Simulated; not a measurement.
# KBaGdWO6 (F-43m): the equilibrium volume, part 3 of 3

At what volume is KBaGdWO6 (F-43m) free of pressure?

DFT PBEsol, scalar-relativistic, plane waves, PAW. The steps go on from the part before.

### Step 4. Relaxing cell and atoms

Contents of input.yaml:

```yaml
crystal:
  lattice:
    - [0.0, 4.1845689731, 4.1845689731]
    - [4.1845689731, 0.0, 4.1845689731]
    - [4.1845689731, 4.1845689731, 0.0]
  atoms:
    - { symbol: Ba, position: [0.25, 0.25, 0.25] }
    - { symbol: Gd, position: [0.0, 0.0, 0.0], spin: 7.43 }
    - { symbol: K, position: [0.75, 0.75, 0.75] }
    - { symbol: O, position: [0.7300267986, 0.2699732014, 0.2699732014] }
    - { symbol: O, position: [0.2699732014, 0.7300267986, 0.7300267986] }
    - { symbol: O, position: [0.2699732014, 0.7300267986, 0.2699732014] }
    - { symbol: O, position: [0.7300267986, 0.2699732014, 0.7300267986] }
    - { symbol: O, position: [0.2699732014, 0.2699732014, 0.7300267986] }
    - { symbol: O, position: [0.7300267986, 0.7300267986, 0.2699732014] }
    - { symbol: W, position: [0.5, 0.5, 0.5] }
basis:
  ecutwfc: 420
kpoints:
  mp_grid: { grid: [6, 6, 6] }
hamiltonian:
  xc: pbesol
scf:
  occupations: { method: gaussian, width: 0.02 }
  lower_state_search: "off"
output:
  forces: true
  stress: true
  eigenvalues: true
  populations: true
  hubbard: { sites: [{ species: Gd, l: f }] }
magnetization:
  spin_polarized: true
relax:
  adjacent_minimum: "off"
  f_tol: 0.005
  max_steps: 80
  cell: { stress_tol: 0.05 }
```

Started as:

```bash
dft run input.yaml --threads 8 --pin off --max-ram 14336MiB --backend cpu --events-out ev --progress --plain --runs-dir out
```

What it wrote:

```text
Warning: RAYON_NUM_THREADS=8 ignored (pool sized by the plan → 8); use --threads N
Gd: projections on atomic orbitals take those of the free atom [Kr 4d10] 4f7 5s2 5p6 5d1 6s2, of charge +0.00 (hamiltonian.pseudopotentials.projection_atoms); the dataset's partial waves leave at most 2.5e-4 of an orbital's norm unspanned inside its sphere
Engine: dft, aarch64-unknown-linux-gnu
Pseudopotentials: kind: paw
Pseudopotential: Ba, paw, valence charge 10, recommended cutoff 420 eV (normal), Ba.paw
Pseudopotential: Gd, paw, valence charge 18, recommended cutoff 420 eV (normal), Gd.paw
Pseudopotential: K, paw, valence charge 9, recommended cutoff 420 eV (normal), K.paw
Pseudopotential: O, paw, valence charge 6, recommended cutoff 420 eV (normal), O.paw
Pseudopotential: W, paw, valence charge 14, recommended cutoff 420 eV (normal), W.paw
Functional definition: PBEsol
  exchange = pbesol_x
  correlation = pbesol_c
Crystal: 10 atoms, lattice volume = 146.549 Å³
Basis set: ecut = 420 eV, 2837 PW (Γ), exchange–correlation on 80×80×80 points (8 copies of the dense FFT grid, shifted against one another)
Bands: 58, of which v1, the nominal top of the filled ones, is band 44 counted from 1 (43 counted from 0)
Symmetry: 24 space group operations
Space group: F-43m (ITA 216), of the structure as read, at distance tolerance 5.3e-5 Å
Magnetic group: BNS 216.74 (UNI 1576), of the structure as read, at distance tolerance 5.3e-5 Å
k-points: 16 of 216 (time reversal used)
Non-local potential: Ba, projectors of the file, l = 0: 3, l = 1: 2, l = 2: 2, l = 3: 2
Non-local potential: Gd, projectors of the file, l = 0: 3, l = 1: 2, l = 2: 2, l = 3: 3
Non-local potential: K, projectors of the file, l = 0: 3, l = 1: 2, l = 2: 2
Non-local potential: O, projectors of the file, l = 0: 2, l = 1: 2, l = 2: 1
Non-local potential: W, projectors of the file, l = 0: 3, l = 1: 2, l = 2: 2, l = 3: 1
PAW form: soft (Blöchl's): semilocal exchange-correlation on the pseudo side does not see the compensation charge
PAW frozen core: Ba, regenerated for the run's functional, and the local potential with it (the file was generated under x = pbe(κ = 0.804, μ = 0.2195149727645171), c = pbe(β = 0.06672455060314922))
PAW frozen core: Gd, regenerated for the run's functional, and the local potential with it (the file was generated under x = pbe(κ = 0.804, μ = 0.2195149727645171), c = pbe(β = 0.06672455060314922))
PAW frozen core: K, regenerated for the run's functional, and the local potential with it (the file was generated under x = pbe(κ = 0.804, μ = 0.2195149727645171), c = pbe(β = 0.06672455060314922))
PAW frozen core: O, regenerated for the run's functional, and the local potential with it (the file was generated under x = pbe(κ = 0.804, μ = 0.2195149727645171), c = pbe(β = 0.06672455060314922))
PAW frozen core: W, regenerated for the run's functional, and the local potential with it (the file was generated under x = pbe(κ = 0.804, μ = 0.2195149727645171), c = pbe(β = 0.06672455060314922))
PAW one-centre angular grid: Ba, 194 points (default); XC on 64 Gauss nodes
PAW one-centre angular grid: Gd, 590 points (default); XC on 64 Gauss nodes
PAW one-centre angular grid: K, 110 points (default); XC on 64 Gauss nodes
PAW one-centre angular grid: O, 110 points (default); XC on 64 Gauss nodes
PAW one-centre angular grid: W, 590 points (default); XC on 64 Gauss nodes
Initial density: superposition of atomic densities (chi_scale 0.1, normalization cell, long waves kept (reshape's long-wave potential 0.02 eV rms))
Starting moments: Σ|m| = 7.43 μB on 1 of 10 sites
Initial wavefunctions: pseudopotential atomic-orbital guess
Functional: x = pbesol(κ = 0.804, μ = 0.12345679012345678), c = pbesol(β = 0.046)
SCF iter   1: F=—  HF=-30269.693349 eV  |F-HF|=—  |Δ(HF+E_count)|=         —  Δρ=4.14e-1 (↑1.49e-1 ↓4.14e-1)  dr2=6.46e2  dr2_m=2.92e1  M=1.070 μB ∫|m|=1.093 μB  β_m=0.02  ethr=3.10e-3  ⟨swp⟩=10.7  Hψ=9761  notcnv=0  defer=1
Mixer restart at iter 1: flushing history
preconditioner: auto → Kerker (q_TF=auto, 2.501 Å⁻¹)  [metal: Δε(μ)=0.009 eV  Ē_g=12.729 eV  σ=0.020 eV  W_gap=0.26  n_scr=50 (ndim 8)  ℏωp=26.2 eV  f_vac=0.000  D(μ)=9.29/eV (n_scr^D=112)]
spin=Collinear: Kerker preconditioning applied to the charge; magnetization (m = ρ↑ − ρ↓) channel mixes plain (no charge-response kernel on spin).
SCF iter   2: F=—  HF=-30255.452411 eV  |F-HF|=—  |Δ(HF+E_count)|=    1.42e1  Δρ=3.50e-1 (↑1.37e-1 ↓3.50e-1)  dr2=5.03e2  dr2_m=1.96e1  M=1.599 μB ∫|m|=1.609 μB  β_m=0.03  ethr=3.10e-3  ⟨swp⟩=3.0  Hψ=3684  notcnv=0  defer=210
Mixer restart at iter 2: flushing history
preconditioner: auto → Resta (q_TF=auto, 2.501 Å⁻¹)  ε∞=5.5  [insulator: Δε(μ)=0.020 eV  Ē_g=12.410 eV  σ=0.020 eV  W_gap=0.51  n_scr=50 (ndim 8)  ℏωp=26.2 eV  f_vac=0.000  D(μ)=9.50/eV (n_scr^D=112)  ε∞_Penn≈5.5]
spin=Collinear: Resta preconditioning applied to the charge; magnetization (m = ρ↑ − ρ↓) channel mixes plain (no charge-response kernel on spin).
SCF iter   3: F=—  HF=-30247.501031 eV  |F-HF|=—  |Δ(HF+E_count)|=    7.95e0  Δρ=1.16e-1 (↑1.16e-1 ↓1.14e-1)  dr2=4.05e1  dr2_m=1.51e1  M=7.000 μB ∫|m|=7.002 μB  β_m=1.00  ethr=3.10e-3  ⟨swp⟩=3.9  Hψ=3858  notcnv=0  defer=237
SCF iter   4: F=—  HF=-30245.548601 eV  |F-HF|=—  |Δ(HF+E_count)|=    1.95e0  Δρ=4.00e-1 (↑7.62e-2 ↓4.00e-1)  dr2=4.18e2  dr2_m=4.24e1  M=2.053 μB ∫|m|=2.123 μB  β_m=0.03  ethr=3.10e-3  ⟨swp⟩=4.7  Hψ=4514  notcnv=0  defer=208
Mixer restart at iter 4: flushing history
SCF iter   5: F=—  HF=-30239.355072 eV  |F-HF|=—  |Δ(HF+E_count)|=    6.19e0  Δρ=4.39e-2 (↑4.39e-2 ↓3.62e-2)  dr2=1.46e1  dr2_m=1.07e0  M=7.000 μB ∫|m|=7.000 μB  β_m=1.00  ethr=3.10e-3  ⟨swp⟩=3.9  Hψ=3687  notcnv=0  defer=255
SCF iter   6: F=—  HF=-30239.152700 eV  |F-HF|=—  |Δ(HF+E_count)|=   2.02e-1  Δρ=2.85e-2 (↑2.85e-2 ↓2.83e-2)  dr2=1.05e1  dr2_m=1.73e-2  M=7.000 μB ∫|m|=7.001 μB  β_m=1.00  ethr=3.10e-3  ⟨swp⟩=4.5  Hψ=3688  notcnv=0  defer=201
SCF iter   7: F=—  HF=-30240.516689 eV  |F-HF|=—  |Δ(HF+E_count)|=    1.36e0  Δρ=4.38e-2 (↑4.38e-2 ↓1.19e-2)  dr2=3.54e0  dr2_m=7.01e-1  M=7.000 μB ∫|m|=7.003 μB  β_m=1.00  ethr=3.10e-3  ⟨swp⟩=4.5  Hψ=3929  notcnv=0  defer=200
SCF iter   8: F=—  HF=-30240.342658 eV  |F-HF|=—  |Δ(HF+E_count)|=   1.74e-1  Δρ=2.70e-2 (↑2.70e-2 ↓2.01e-2)  dr2=6.29e-1  dr2_m=6.86e-1  M=7.000 μB ∫|m|=7.016 μB  β_m=1.00  ethr=3.10e-3  ⟨swp⟩=3.8  Hψ=3606  notcnv=0  defer=192
SCF iter   9: F=—  HF=-30240.353646 eV  |F-HF|=—  |Δ(HF+E_count)|=   1.10e-2  Δρ=1.22e-2 (↑1.22e-2 ↓4.00e-3)  dr2=3.73e-1  dr2_m=3.49e-2  M=7.000 μB ∫|m|=7.004 μB  β_m=1.00  ethr=7.23e-4  ⟨swp⟩=3.7  Hψ=3317  notcnv=0  defer=192
SCF iter  10: F=—  HF=-30240.492237 eV  |F-HF|=—  |Δ(HF+E_count)|=   1.39e-1  Δρ=7.46e-3 (↑7.46e-3 ↓2.50e-3)  dr2=5.86e-2  dr2_m=3.16e-2  M=7.000 μB ∫|m|=7.004 μB  β_m=1.00  ethr=4.29e-4  ⟨swp⟩=3.8  Hψ=3590  notcnv=0  defer=188
SCF iter  11: F=—  HF=-30240.595440 eV  |F-HF|=—  |Δ(HF+E_count)|=   1.03e-1  Δρ=5.61e-3 (↑5.61e-3 ↓1.58e-3)  dr2=7.46e-2  dr2_m=7.04e-3  M=7.000 μB ∫|m|=7.003 μB  β_m=1.00  ethr=6.74e-5  ⟨swp⟩=3.4  Hψ=3523  notcnv=0  defer=189
SCF iter  12: F=—  HF=-30240.658663 eV  |F-HF|=—  |Δ(HF+E_count)|=   6.32e-2  Δρ=5.01e-3 (↑5.01e-3 ↓9.60e-4)  dr2=5.52e-2  dr2_m=7.04e-3  M=7.000 μB ∫|m|=7.004 μB  β_m=1.00  ethr=6.74e-5  ⟨swp⟩=2.4  Hψ=2645  notcnv=0  defer=188
SCF iter  13: F=—  HF=-30240.680610 eV  |F-HF|=—  |Δ(HF+E_count)|=   2.19e-2  Δρ=4.07e-3 (↑4.07e-3 ↓6.28e-4)  dr2=3.50e-2  dr2_m=5.43e-3  M=7.000 μB ∫|m|=7.005 μB  β_m=1.00  ethr=6.34e-5  ⟨swp⟩=2.6  Hψ=2088  notcnv=0  defer=188
SCF iter  14: F=—  HF=-30240.685333 eV  |F-HF|=—  |Δ(HF+E_count)|=   4.72e-3  Δρ=2.48e-3 (↑2.48e-3 ↓4.58e-4)  dr2=1.06e-2  dr2_m=2.60e-3  M=7.000 μB ∫|m|=7.007 μB  β_m=0.30  ethr=4.02e-5  ⟨swp⟩=3.8  Hψ=3006  notcnv=0  defer=188
Mixer restart at iter 14: flushing history
spin-set hold released at iteration 14 (site moments contracting): the magnetisation degrees of freedom join the quasi-Newton model from the next iteration; the mixer history was flushed
SCF iter  15: F=—  HF=-30240.689590 eV  |F-HF|=—  |Δ(HF+E_count)|=   4.26e-3  Δρ=1.52e-3 (↑1.52e-3 ↓4.97e-4)  dr2=2.90e-3  dr2_m=1.27e-3  M=7.000 μB ∫|m|=7.009 μB  β_m=0.59  ethr=1.22e-5  ⟨swp⟩=3.4  Hψ=3046  notcnv=0  defer=188
SCF iter  16: F=—  HF=-30240.695105 eV  |F-HF|=—  |Δ(HF+E_count)|=   5.52e-3  Δρ=5.86e-4 (↑5.86e-4 ↓2.93e-4)  dr2=1.16e-3  dr2_m=3.54e-5  M=7.000 μB ∫|m|=7.011 μB  β_m=0.52  ethr=3.33e-6  ⟨swp⟩=2.6  Hψ=3379  notcnv=0  defer=187
SCF iter  17: F=—  HF=-30240.694663 eV  |F-HF|=—  |Δ(HF+E_count)|=   4.42e-4  Δρ=9.23e-5 (↑8.71e-5 ↓9.23e-5)  dr2=1.91e-5  dr2_m=6.60e-6  M=7.000 μB ∫|m|=7.012 μB  β_m=0.76  ethr=1.33e-6  ⟨swp⟩=2.5  Hψ=3247  notcnv=0  defer=187
SCF iter  18: F=—  HF=-30240.694681 eV  |F-HF|=—  |Δ(HF+E_count)|=   1.81e-5  Δρ=7.02e-5 (↑7.02e-5 ↓3.51e-5)  dr2=1.39e-5  dr2_m=7.38e-7  M=7.000 μB ∫|m|=7.013 μB  β_m=0.81  ethr=2.20e-8  ⟨swp⟩=2.1  Hψ=3187  notcnv=0  defer=188
SCF iter  19: F=—  HF=-30240.694680 eV  |F-HF|=—  |Δ(HF+E_count)|=   1.02e-6  Δρ=3.17e-5 (↑2.03e-5 ↓3.17e-5)  dr2=3.60e-6  dr2_m=9.68e-8  M=7.000 μB ∫|m|=7.013 μB  β_m=0.70  ethr=1.60e-8  ⟨swp⟩=2.0  Hψ=3042  notcnv=0  defer=187
SCF iter  20: F=—  HF=-30240.694679 eV  |F-HF|=—  |Δ(HF+E_count)|=   1.01e-6  Δρ=4.78e-6 (↑3.71e-6 ↓4.78e-6)  dr2=7.14e-8  dr2_m=9.28e-9  M=7.000 μB ∫|m|=7.013 μB  β_m=0.79  ethr=1.15e-10  ⟨swp⟩=19.0  Hψ=13402  notcnv=0
SCF iter  21: F=-30240.694679 eV  HF=-30240.694679 eV  |F-HF|=2.34e-9  |Δ(HF+E_count)|=   6.93e-8  Δρ=2.04e-6 (↑1.90e-6 ↓2.04e-6)  dr2=1.54e-8  dr2_m=3.20e-9  M=7.000 μB ∫|m|=7.013 μB  ethr=8.21e-11  ⟨swp⟩=4.6  Hψ=6227  notcnv=0
SCF 1 converged in 21 iterations: F = -30240.694679 eV  dr2 = 1.54e-8
relax step   1: F+E_penalty+E_count = -30240.69467899 eV  Δ(F+E_penalty+E_count) = +0.000e0 eV  max|allowed force component| = 3.563e-3 eV/Å  Δτ_max = 0.0000 Å  P = -0.309 GPa  Ω = 146.549 Å³  (21 SCF iters, dr2 threshold 1.00e-7 eV, accepted)
[... 14 lines left out ...]
relax step   2: F+E_penalty+E_count = -30240.69651785 eV  Δ(F+E_penalty+E_count) = -1.839e-3 eV  max|allowed force component| = 1.656e-2 eV/Å  Δτ_max = 0.0012 Å  P = +0.182 GPa  Ω = 146.039 Å³  energy of the carried Pulay correction = +1.706e-3 eV  (6 SCF iters, dr2 threshold 2.39e-7 eV, accepted)
[... 10 lines left out ...]
relax step   3: F+E_penalty+E_count = -30240.69597164 eV  Δ(F+E_penalty+E_count) = +5.462e-4 eV  max|allowed force component| = 1.844e-3 eV/Å  Δτ_max = 0.0007 Å  P = -0.005 GPa  Ω = 146.248 Å³  energy of the carried Pulay correction = +1.005e-3 eV  (5 SCF iters, dr2 threshold 8.32e-8 eV, accepted)
[... 12 lines left out ...]
relax step   4: F+E_penalty+E_count = -30240.69536846 eV  Δ(F+E_penalty+E_count) = +6.032e-4 eV  max|allowed force component| = 1.873e-3 eV/Å  Δτ_max = 0.0000 Å  P = -0.016 GPa  Ω = 146.248 Å³  stress off target by 1.63e-2 GPa  SCF on the basis re-selected at this cell (its energy is not comparable with the rows above)  (6 SCF iters)
basis re-selected at this cell: Δ(F+E_penalty+E_count) = +6.032e-4 eV, ΔP = -0.012 GPa vs the last step (what re-selecting the basis moved, of the pressure what is left beyond the Pulay correction that the steps carried, after the strain that the cell walked since its last selection, with what the two solves' SCF thresholds leave and, on support functions, any second-order correction that the steps lacked; it is no measure of the basis error at this ecutwfc). This SCF's stress stands 1.63e-2 GPa from its target on what of the cell is left free (relax.cell.stress_tol is 5.00e-2 GPa) and its largest allowed force component is 1.87e-3 eV/Å (relax.f_tol is 5.00e-3 eV/Å): within both
SCF converged after 6 iterations
Magnetization: 7.0000 μB (47.0000 up, 40.0000 down)
Absolute magnetization: 7.0137 μB (∫|ρ↑−ρ↓|, with the PAW one-centre terms)
Spin contamination: 0.0075 ħ² per cell (⟨S²⟩ above its minimum at these occupations)
Per-site moments (μB) at R_I (Å): [(0.0016791179002405257, 1.2216595833995), (6.756621897160582, 0.9311831125741638), (0.000691522937109224, 1.2216595833994992), (0.002390641052528154, 0.7937699556499366), (0.002390641052528155, 0.7937699556499367), (0.002390641052528156, 0.7937699556499366), (0.0023906410525280472, 0.7937699556499367), (0.00239064105252838, 0.7937699556499366), (0.0023906410525283946, 0.7937699556499367), (0.007639321605077645, 0.7937699556499366)]
Free energy (F): -30240.695368 eV
Harris-Foulkes:  -30240.695368 eV  (|F-HF|=1.46e-11)
Internal energy: -30240.695368 eV  (E = F + TS)
E sigma→0 (E₀):  -30240.695368 eV
Fermi energy:    10.275654 eV
--- Per-component energies (eV) ---
  E_band       = -303.862406
  E_kinetic    = 2327.497059
  E_local      = -6166.566238  (includes V_loc(G=0)·N_el)
  E_nonlocal   = 651.584671
  E_hartree    = 2375.194265
  E_xc         = -1238.130842
  E_vxc        = -1356.101309  (∫ρ·V_xc dr)
  E_paw        = -21597.052509  (= ΣΔE_a)
  E_vpaw       = -510.679718  (= ΣTr[D̂ρ^β])
  E_aug_tail   = 0.014520  (compensation charges beyond the density's cutoff)
  E_ewald      = -6594.590304
  E_core_change = 1.354009  (= ΣΔE_core)
  E_smearing   = -0.000000  (= −TS)
  E_closure    = 0.000000  (closes the sum)
  Σ components = -30240.695368   (vs F -30240.695368, Δ=0.00e0)
--- Forces (eV/Å), atoms counted from 1 ---
  atom   1  Ba     0.00000000    -0.00000000    -0.00000000
  atom   2  Gd    -0.00000000     0.00000000     0.00000000
  atom   3  K      0.00000000     0.00000000     0.00000000
  atom   4  O      0.00187260     0.00000000     0.00000000
  atom   5  O     -0.00187260     0.00000000     0.00000000
  atom   6  O     -0.00000000     0.00187260     0.00000000
  atom   7  O      0.00000000    -0.00187260    -0.00000000
  atom   8  O      0.00000000     0.00000000     0.00187260
  atom   9  O      0.00000000     0.00000000    -0.00187260
  atom  10  W      0.00000000     0.00000000     0.00000000
  max |Σ_I F_I| component: 2.22e-17 eV/Å
--- Stress (GPa, compression-positive) ---
       -0.016308      -0.000000      -0.000000
       -0.000000      -0.016308       0.000000
       -0.000000       0.000000      -0.016308
  P = ⅓ Tr σ = -0.0163 GPa (-0.163 kbar)
--- Band table (eV; the first three rows and the last of 32) ---
  k-point 0 ↑: bands = ["-65.1387", "-32.9095", "-29.3997", "-29.3997", "-29.3997", "-18.5402", "-16.3096", "-10.9098", "-10.9098", "-10.9098", "-7.9957", "-7.4431", "-7.4431", "-6.2061", "-6.2061", "-6.2061", "-2.2550", "-2.2550", "-2.2550", "-1.7071", "-1.7071", "-1.7071", "4.3062", "4.3062", "4.5912", "5.3144", "5.3144", "5.3144", "7.0606", "7.0606", "7.0606", "7.3519", "7.3519", "7.3519", "7.4003", "7.4003", "7.4003", "7.6453", "8.2860", "8.2860", "8.2860", "9.0309", "9.0309", "9.0309", "9.0357", "9.0357", "9.0357", "11.6333", "11.6333", "11.6333", "14.6028", "14.6123", "14.6123", "15.3578", "15.3578", "15.3578", "16.5009", "16.5009"]
[... 3 lines left out ...]
--- Relaxed structure (3 steps of the walk, 3 accepted, 1 SCFs on fresh bases) ---
  F+E_penalty+E_count = -30240.69536846 eV   max|allowed force component| = 1.873e-3 eV/Å   (the final SCF, on the basis selected at the relaxed cell)
  cell:  # Å, volume = 146.2480 Å³
    - [1.4267041692107653e-33, 4.181704407816001, 4.181704407816001]
    - [4.181704407816001, 4.025343905987516e-33, 4.181704407816001]
    - [4.181704407816001, 4.181704407816001, 4.076297626316472e-33]
  atoms:
    - { symbol: Ba, position: [0.25, 0.25, 0.25] }
    - { symbol: Gd, position: [1.295476522737721e-21, 3.8864295682129195e-21, 3.886429568212956e-21] }
    - { symbol: K, position: [0.7500000000000001, 0.7500000000000001, 0.7500000000000001] }
    - { symbol: O, position: [0.7300845078837856, 0.26991549211621435, 0.26991549211621435] }
    - { symbol: O, position: [0.26991549211621435, 0.7300845078837856, 0.7300845078837856] }
    - { symbol: O, position: [0.26991549211621435, 0.7300845078837856, 0.26991549211621435] }
    - { symbol: O, position: [0.7300845078837856, 0.26991549211621435, 0.7300845078837856] }
    - { symbol: O, position: [0.26991549211621435, 0.26991549211621435, 0.7300845078837856] }
    - { symbol: O, position: [0.7300845078837856, 0.7300845078837856, 0.26991549211621435] }
    - { symbol: W, position: [0.5, 0.5, 0.5] }
--- Löwdin populations: 10 sites ---
  site symbol       q [e]    m [muB]
     0     Ba      8.1408     0.0018
     1     Gd     17.2857     6.9210
     2      K      8.2221     0.0009
     3      O      6.7562     0.0092
     4      O      6.7562     0.0092
     5      O      6.7562     0.0092
     6      O      6.7562     0.0092
     7      O      6.7562     0.0092
     8      O      6.7562     0.0092
     9      W     12.2676     0.0151
  spilling = 0.006286 (of n_electrons = 87.000000)
--- Occupation matrices: 1 shell (Löwdin-built; ε = 2.00e-2, provisional) ---
  Gd1 f_4F: site group Td (-43m)
  Gd1 f_4F up     Tr n = 6.9898  λ = 0.998 0.998 0.998 0.999 0.999 0.999 1.000  [7× z3 0.14 (T1u 0.43) T1(0.43)]
  Gd1 f_4F dn     Tr n = 0.1550  λ = 0.000 0.014 0.014 0.014 0.037 0.037 0.037  [4× z(x2-y2) 0.25 (T2u 0.75) T1(0.75) | 3× z3 0.33 (T1u 1.00) T2(1.00)]
  Tr n, λ and their labels are of the run-group-symmetrised matrices; stabiliser: 24 of 48 elements of G0×{1,Θ} (closed), max defect 5.8e-15 at τ = 4.2e-3
```

Run time: 27 s. Hardware: 8 threads of Arm Neoverse V1, shared host; peak memory 0.85 GiB.

Step by step:

```
step  energy from step 1 (meV/atom)  largest force component (eV/Å)  pressure (GPa)  volume (Å³/atom)
   1                            0.0                           0.004           -0.31            14.655
   2                           -0.2                           0.017            0.18            14.604
   3                           -0.1                           0.002            0.00            14.625
   4                           -0.1                           0.002           -0.02            14.625
```

Step 1 is the start. Step 4 repeats the geometry before it on a plane-wave basis chosen anew for the final cell, which shifts the energy by +0.1 meV/atom.

This gives: volume 14.625 Å³/atom, pressure -0.02 GPa, mesh gap 2.48 eV, spin moments in the atoms' spheres Gd 6.76 μB.

### Step 5. The volume search in one table

```
step   level   mesh  relaxed  volume (Å³/atom)  pressure (GPa)
   2  PBEsol  4×4×4  nothing            15.578           -8.97
   3  PBEsol  4×4×4      all            14.655           -0.30
   4  PBEsol  6×6×6      all            14.625           -0.02
```

The cell before and after:

| cell as typed | before | after | change |
| --- | --- | --- | --- |
| a (Å) | 6.040 | 5.914 | -2.1 % |
| b (Å) | 6.040 | 5.914 | -2.1 % |
| c (Å) | 6.040 | 5.914 | -2.1 % |
| volume (Å³/atom) | 15.578 | 14.625 | -6.1 % |
| shortest distance (Å) | 1.969 | 1.924 | -2.3 % |
| space group | F-43m | F-43m | same |

### Step 6. Summary of results

The summary covers parts 1 to 3. Changes of volume or cell count from the first structure of part 1.

| quantity | value |
| --- | --- |
| volume | 14.625 Å³/atom |
| pressure | -0.02 GPa |
| conventional cell | a = 8.363 Å, b = 8.363 Å, c = 8.363 Å, α = 90.00°, β = 90.00°, γ = 90.00° |
| gap on the mesh | 2.48 eV |
| spin moments in spheres | Gd 6.76 μB |

**Reading.** Over the 3 runs shown the cell moved from 15.58 to 14.62 Å³/atom, a change of -6.1 %, where the pressure is zero within 0.02 GPa. No U or exact exchange acts on the open f shell of Gd, so the gap holds for this level alone and is likely too small. Spin–orbit coupling is left out, though the cell holds W; in elements this heavy it can shift levels and gaps by tenths of an eV.
